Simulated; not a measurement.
Program: an electronic-structure code.

The input (input.yaml):

```yaml
accuracy: low
crystal:
  lattice:
    - [0.0, 6.286668, 9.291435]
    - [3.591675, 0.0, 9.291435]
    - [3.591675, 6.286668, 0.0]
  atoms:
    - { symbol: Na, position: [0.35787034, 0.4097651, 0.57712793] }
    - { symbol: Na, position: [0.59066756, 0.7001292, 0.33494275] }
    - { symbol: Na, position: [0.87424222, 0.91308871, 0.59256381] }
    - { symbol: Th, position: [-0.05410026, 0.08895112, 0.03876432] }
    - { symbol: Th, position: [0.23495434, 0.28544961, 0.23133269] }
    - { symbol: As, position: [0.18240655, 0.19340907, 0.80983039] }
    - { symbol: As, position: [0.83375065, 0.82228607, 0.14801455] }
    - { symbol: As, position: [-0.00367047, 0.16034866, 0.47949407] }
    - { symbol: As, position: [0.38037382, 0.51541503, 0.09145242] }
    - { symbol: O, position: [0.31253303, 0.95013316, 0.67694302] }
    - { symbol: O, position: [0.8922525, 0.3748123, 0.01758231] }
    - { symbol: O, position: [0.02112639, 0.74567032, 0.87445819] }
    - { symbol: O, position: [0.73648718, 0.00258849, 0.34905009] }
    - { symbol: O, position: [0.89766623, 0.39129969, 0.47485646] }
    - { symbol: O, position: [0.28461091, 0.93406281, 0.32498218] }
    - { symbol: O, position: [0.17856165, 0.57851364, 0.34117917] }
    - { symbol: O, position: [0.46623301, 0.29087175, 0.95519821] }
    - { symbol: O, position: [0.30532821, 0.15947915, 0.9200862] }
    - { symbol: O, position: [0.21590407, 0.30208893, 0.63846921] }
    - { symbol: O, position: [0.58915107, 0.97541201, 0.17717342] }
    - { symbol: O, position: [0.93307153, 0.61477917, 0.26055837] }
    - { symbol: O, position: [0.87539666, 0.18040825, 0.36689404] }
    - { symbol: O, position: [-0.13652629, 1.19971431, 0.79229419] }
    - { symbol: O, position: [0.54881127, 0.39884383, 0.18500636] }
    - { symbol: O, position: [0.29155711, 0.73556564, 0.99969623] }
total_charge: -1
basis:
  ecutwfc: 420.0
kpoints:
  mp_grid: { grid: [2, 2, 2] }
hamiltonian:
  xc: pbe
scf:
  occupations: { method: fermi_dirac, width: 0.05 }
  lower_state_search: "off"
  max_iter: 68
md:
  timestep: 1
  n_steps: 25
  ensemble: NVE
  temperature: 1440.0
  initial_velocities: maxwell_boltzmann
  seed: 163364
  nose_hoover: { tau: 50.0, chain_length: 3 }
```

Launched with:

```bash
$ dft run input.yaml --threads 2 --pin off --max-ram 5120MiB --backend cpu --events-out ev --progress --plain --runs-dir out
```

Task: Does this input run?

Result: The input was rejected before any iteration.

```
Error: YAML parse error: error: line 47 column 13: unknown variant `NVE`, expected one of nve, nve_milne, nvt_langevin, nvt_nose_hoover, npt_langevin
  --> <input>:47:13
   |
45 |   timestep: 1
46 |   n_steps: 25
47 |   ensemble: NVE
   |             ^ unknown variant `NVE`, expected one of nve, nve_milne, nvt_langevin, nvt_nose_hoover, npt_langevin
48 |   temperature: 1440.0
49 |   initial_velocities: maxwell_boltzmann
```

Run time: the PBE dynamics run behind this (25 atoms in its input) lasted 0.02 s of wall time on 2 threads of Intel Xeon Platinum 8488C (Sapphire Rapids). The host was shared, so the time is rough. The program was a development build.
